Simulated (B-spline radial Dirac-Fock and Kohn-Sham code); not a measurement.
# Am⁷³⁺: core levels and X-ray properties

What does theory give for americium as Am⁷³⁺? The session works out its X-ray form factor and Compton profile, the binding energy of each subshell and how cheaper methods do for the levels.

Method: a free atom or ion on a radial basis; each step names its model; computed with B-spline radial Dirac-Fock and Kohn-Sham code, version 2.

## (1) What is computed

The Am⁷³⁺ ion, 1s2 2s2 2p6 3s2 3p6 3d4.

* nuclear charge: 95
* electrons: 22
* mass number: 243
* nuclear rms radius: 5.9048 fm

## (2) Scattering by the electron cloud

Model: Dirac-Fock average of configuration, finite nucleus; form factor of the spherical density, Waller-Hartree incoherent function, impulse-approximation Compton profiles.

Recorded inputs:

```ini
task = scatter
Z = 95
charge = 73
configuration = 1s2 2s2 2p6 3s2 3p6 3d4
mass_number = 243
rms_radius = 5.9048  # fm
s = [0.0, 0.05, 0.1, 0.15, 0.2, 0.25, 0.3, 0.35, 0.4, 0.45, 0.5, 0.6, 0.7, 0.8, 0.9, 1.0, 1.1, 1.2, 1.4, 1.6, 1.8, 2.0, 2.5, 3.0, 3.5, 4.0, 5.0, 6.0]  # 1/A
pz = [0, 0.1, 0.15, 0.21, 0.31, 0.46, 0.67, 0.99, 1.4, 2.1, 3.1, 4.5, 6.6, 9.7, 14.0, 21.0, 31.0, 45.0, 65.0, 96.0, 140.0]  # a.u.
photon_energy = [2000, 5000, 8047.8, 10000, 17479.3, 30000, 500000, 1000000]  # eV
```

Main fields of the result record, rounded:

```text
{
  "status": "converged",
  "form_factor [e]": [22.0, 21.995, 21.98, 21.955, 21.921, 21.876, 21.822, 21.759, 21.686, 21.603, 21.512, 21.302, 21.058, 20.782, 20.475, 20.14, 19.779, 19.395, 18.567, 17.679, 16.751, 15.803, 13.473, 11.373, 9.6291, 8.2709, 6.519, 5.5443],
  "incoherent": [6.2657e-11, 0.0048087, 0.019221, 0.043197, 0.076668, 0.11954, 0.17169, 0.23299, 0.30324, 0.38228, 0.46987, 0.66979, 0.90088, 1.1608, 1.4469, 1.7566, 2.087, 2.4351, 3.1735, 3.9498, 4.7441, 5.5392, 7.4485, 9.1555, 10.623, 11.862, 13.792, 15.217],
  "compton_total [1/a.u.]": [0.53514, 0.53512, 0.5351, 0.53507, 0.53499, 0.53481, 0.53444, 0.53362, 0.53211, 0.52831, 0.52024, 0.50373, 0.46827, 0.39845, 0.29382, 0.17159, 0.090032, 0.041032, 0.016152, 0.0056157, 0.0018468],
  "shells": ["1s1/2", "2s1/2", "2p1/2", "2p3/2", "3s1/2", "3p1/2", "3p3/2", "3d3/2", "3d5/2"],
  "occupation": [2.0, 2.0, 2.0, 4.0, 2.0, 2.0, 4.0, 1.6, 2.4],
  "mean_momentum [a.u.]": [118.61, 42.42, 54.745, 43.276, 22.102, 26.081, 22.784, 27.121, 26.133],
  "r2 [bohr^2]": 0.26922,
  "r_inverse [1/bohr]": 616.2,
  "r1 [bohr]": 2.017,
  "coherent [b]": [321.22, 317.32, 310.13, 304.0, 272.13, 207.34, 3.7617, 1.0329],
  "incoherent_cross_section [b]": [0.016443, 0.10023, 0.2513, 0.37857, 1.0279, 2.341, 5.7549, 4.4513],
  "radial_jk": {
    "3d": {"j0": [1.0, 0.99967, 0.99869, 0.99706, 0.99477, 0.99185, 0.98828, 0.98408, 0.97926, 0.97382, 0.96778, 0.95393, 0.93783, 0.91958, 0.89932, 0.87721, 0.8534, 0.82805, 0.77345, 0.71484, 0.65364, 0.59125, 0.43808, 0.30087, 0.18857, 0.1038, 0.0065384, -0.02654], "j2": [0.0, 0.00013097, 0.00052353, 0.0011766, 0.0020882, 0.003256, 0.0046766, 0.006346, 0.0082596, 0.010412, 0.012797, 0.01824, 0.024528, 0.031593, 0.039359, 0.047745, 0.056663, 0.066024, 0.085697, 0.10601, 0.12623, 0.14568, 0.18724, 0.21416, 0.22447, 0.21979, 0.18089, 0.12882], "j4": [0.0, 6.8267e-09, 1.0915e-07, 5.5197e-07, 1.7418e-06, 4.2438e-06, 8.7782e-06, 1.6215e-05, 2.757e-05, 4.3994e-05, 6.677e-05, 0.0001371, 0.00025107, 0.00042264, 0.00066685, 0.00099945, 0.0014365, 0.0019938, 0.0035298, 0.0057171, 0.0086398, 0.012348, 0.025029, 0.041698, 0.060305, 0.078366, 0.10484, 0.11308], "r2": 0.017775, "r4": 0.00052798, "r6": 2.3582e-05}
  }
}
```

The scattering functions against s = sin θ / λ:

| s (1/Å) | f (e) | f / N | S(s) |
| --- | --- | --- | --- |
| 0 | 22.00 | 1.000 | 0 |
| 0.100 | 21.98 | 0.999 | 0.01922 |
| 0.200 | 21.92 | 0.996 | 0.07667 |
| 0.300 | 21.82 | 0.992 | 0.1717 |
| 0.400 | 21.69 | 0.986 | 0.3032 |
| 0.500 | 21.51 | 0.978 | 0.4699 |
| 0.700 | 21.06 | 0.957 | 0.9009 |
| 0.900 | 20.47 | 0.931 | 1.447 |
| 1.10 | 19.78 | 0.899 | 2.087 |
| 1.40 | 18.57 | 0.844 | 3.174 |
| 1.80 | 16.75 | 0.761 | 4.744 |
| 2.50 | 13.47 | 0.612 | 7.448 |
| 3.50 | 9.629 | 0.438 | 10.62 |
| 5.00 | 6.519 | 0.296 | 13.79 |

## (3) Core and valence levels

Model: Dirac-Fock average of configuration, Delta-SCF, finite nucleus, first-order Breit with its frequency dependence, self-energy and vacuum polarisation.

Settings, as recorded:

```ini
task = binding
```

Main fields of the result record, rounded:

```text
{
  "status": "converged",
  "shells": ["K", "L1", "L2", "L3", "M1", "M2", "M3", "M4,5"],
  "total_energy_parts [Ha]": [-24463.1352, 40.827226, -3.95573787, -1.12681284, 38.5513922, -9.57618867],
  "koopmans [eV]": [131800.0, 29718.1, 28906.9, 24354.0, 11335.2, 10993.5, 9818.58, 9248.22],
  "dirac_coulomb [eV]": [131750.0, 29704.2, 28888.7, 24340.4, 11333.3, 10991.0, 9816.78, 9245.75],
  "gaunt [eV]": [-594.488, -74.1696, -121.096, -74.4399, -18.0347, -28.8768, -18.1003, -10.5583],
  "retardation [eV]": [43.1496, 6.68989, 10.8071, 11.1175, 2.04126, 3.05861, 3.12904, 1.84382],
  "breit_frequency [eV]": [14.3098, -0.993911, -0.730697, 6.45686, -0.298903, -0.564556, 1.62393, 0.0253528],
  "self_energy [eV]": [-390.056, -66.2191, -7.27217, -6.55873, -17.1154, -2.56105, -2.18522, 0.320256],
  "vacuum_polarisation [eV]": [102.021, 16.7496, 2.27101, -0.423685, 4.31547, 0.690337, -0.110686, -0.124942],
  "binding [eV]": [130925.0, 29586.2, 28772.7, 24276.5, 11304.2, 10962.7, 9801.14, 9237.26],
  "mean_radius [bohr]": [0.013013, 0.0534554, 0.0431115, 0.0535094, 0.134506, 0.125609, 0.141939, 0.125868]
}
```

total_energy_parts: Dirac-Coulomb, Gaunt, retardation, frequency dependence, self-energy, vacuum polarisation. 

Each level as Koopmans' value plus corrections (eV):

| level | -ε | relaxation | Breit | QED | binding |
| --- | --- | --- | --- | --- | --- |
| K | 131799.7 | -49.25 | -537.03 | -288.03 | 130925.3 |
| L1 | 29718.1 | -13.94 | -68.47 | -49.47 | 29586.2 |
| L2 | 28906.9 | -18.18 | -111.02 | -5.00 | 28772.7 |
| L3 | 24354.0 | -13.59 | -56.87 | -6.98 | 24276.5 |
| M1 | 11335.2 | -1.98 | -16.29 | -12.80 | 11304.2 |
| M2 | 10993.5 | -2.55 | -26.38 | -1.87 | 10962.7 |
| M3 | 9818.6 | -1.80 | -13.35 | -2.30 | 9801.1 |
| M4,5 | 9248.2 | -2.47 | -8.69 | 0.20 | 9237.3 |

## (4) Dirac LDA, for comparison

Model: Dirac-Kohn-Sham LDA (Slater exchange, VWN correlation), finite nucleus, spherical and without spin polarisation.

The run's settings:

```ini
task = binding-ladder
method = lda,vwn
relativity = dirac
```

Main fields of the result record, rounded:

```text
{
  "status": "converged",
  "shells": ["K", "L1", "L2", "L3", "M1", "M2", "M3", "M4,5"],
  "minus_eigenvalue [eV]": [130883.0, 29373.8, 28639.6, 24099.8, 11191.8, 10891.6, 9720.84, 9151.88],
  "delta_scf [eV]": [131754.0, 29583.3, 28901.8, 24309.9, 11278.2, 10984.3, 9802.93, 9246.09],
  "total_energy [Ha]": -24455.9406,
  "dirac_fock_binding [eV]": [130925.0, 29586.2, 28772.7, 24276.5, 11304.2, 10962.7, 9801.14, 9237.26]
}
```

Against the Dirac-Fock value with Breit and QED (eV):

| level | -ε | miss | ΔSCF | miss | Dirac-Fock |
| --- | --- | --- | --- | --- | --- |
| K | 130882.5 | -42.8 | 131753.6 | +828.3 | 130925.3 |
| L1 | 29373.8 | -212.4 | 29583.3 | -2.9 | 29586.2 |
| L2 | 28639.6 | -133.0 | 28901.8 | +129.2 | 28772.7 |
| L3 | 24099.8 | -176.7 | 24309.9 | +33.4 | 24276.5 |
| M1 | 11191.8 | -112.3 | 11278.2 | -26.0 | 11304.2 |
| M2 | 10891.6 | -71.2 | 10984.3 | +21.6 | 10962.7 |
| M3 | 9720.8 | -80.3 | 9802.9 | +1.8 | 9801.1 |
| M4,5 | 9151.9 | -85.4 | 9246.1 | +8.8 | 9237.3 |

## (5) non-relativistic HF, for comparison

Model: non-relativistic Hartree-Fock, average of configuration, point nucleus.

The run's settings:

```ini
task = binding-ladder
method = hf
relativity = nr
```

Main fields of the result record, rounded:

```text
{
  "status": "converged",
  "shells": ["1s", "2s", "2p", "3s", "3p", "3d"],
  "minus_eigenvalue [eV]": [113790.0, 24555.4, 23982.3, 9800.57, 9541.89, 9157.27],
  "delta_scf [eV]": [113756.0, 24545.6, 23970.0, 9799.2, 9540.25, 9154.8],
  "total_energy [Ha]": -21795.5055
}
```

Against the Dirac-Fock value with Breit and QED (eV):

| level | -ε | miss | ΔSCF | miss | Dirac-Fock |
| --- | --- | --- | --- | --- | --- |
| 1s | 113790.2 | -17135.1 | 113756.4 | -17169.0 | 130925.3 |
| 2s | 24555.4 | -5030.8 | 24545.6 | -5040.7 | 29586.2 |
| 2p | 23982.3 | -1792.9 | 23970.0 | -1805.2 | 25775.2 |
| 3s | 9800.6 | -1503.6 | 9799.2 | -1505.0 | 11304.2 |
| 3p | 9541.9 | -646.4 | 9540.3 | -648.1 | 10188.3 |
| 3d | 9157.3 | -80.0 | 9154.8 | -82.5 | 9237.3 |

Spin-orbit partners are averaged with weights 2j + 1.

## (6) Methods side by side

| method | level | eigenvalue miss (%) | ΔSCF miss (%) | time |
| --- | --- | --- | --- | --- |
| Dirac LDA | K | -0.03 | +0.63 | 0.93 s |
| non-relativistic HF | 1s | -13.09 | -13.11 | 0.12 s |
| Dirac-Fock + Breit + QED | all | - | reference | 1.4 s |

Times cover the ground state and all hole states of a step, on one thread of a shared host; states solved in an earlier step are reused, and a first call can include compiling.

## (7) Summary of results

| quantity | value |
| --- | --- |
| rms radius of the electron cloud | 0.111 bohr |
| form factor halves at | 3.1 1/Å |
| Compton profile at zero | 0.5351 1/a.u. |
| deepest level listed, K (1s) | 130925.3 eV |
| least bound, M4,5 (3d) | 9237.3 eV |
| ionisation energy, NIST (theoretical) | 9380.00 eV |
| Dirac LDA, K: eigenvalue / ΔSCF | 130882.5 / 131753.6 eV |
| non-relativistic HF, 1s: eigenvalue / ΔSCF | 113790.2 / 113756.4 eV |

**Reading.** The form factor starts at the 22 electrons and halves by s = 3.1 1/Å. Incoherent scattering outweighs coherent from 500 keV on, among the energies asked. For K (1s), relaxation takes off 49.3 eV, Breit terms shift it by -537.03 and QED by -288.03 eV. NIST's ionisation energy differs by +142.74 eV from the least binding energy; the calculation averages open shells over their j components and terms. Dirac LDA misses the K level by 0.0 % with its eigenvalue and by +0.6 % with ΔSCF. Breit and QED terms, which only the reference holds, shift this level by tenths of a per cent, so the eigenvalue's nearness can be cancellation. Non-relativistic HF misses the 1s level by -13.1 % with its eigenvalue and by -13.1 % with ΔSCF, as relativity is missing. The Hartree-Fock and Dirac-Fock values hold no electron correlation.
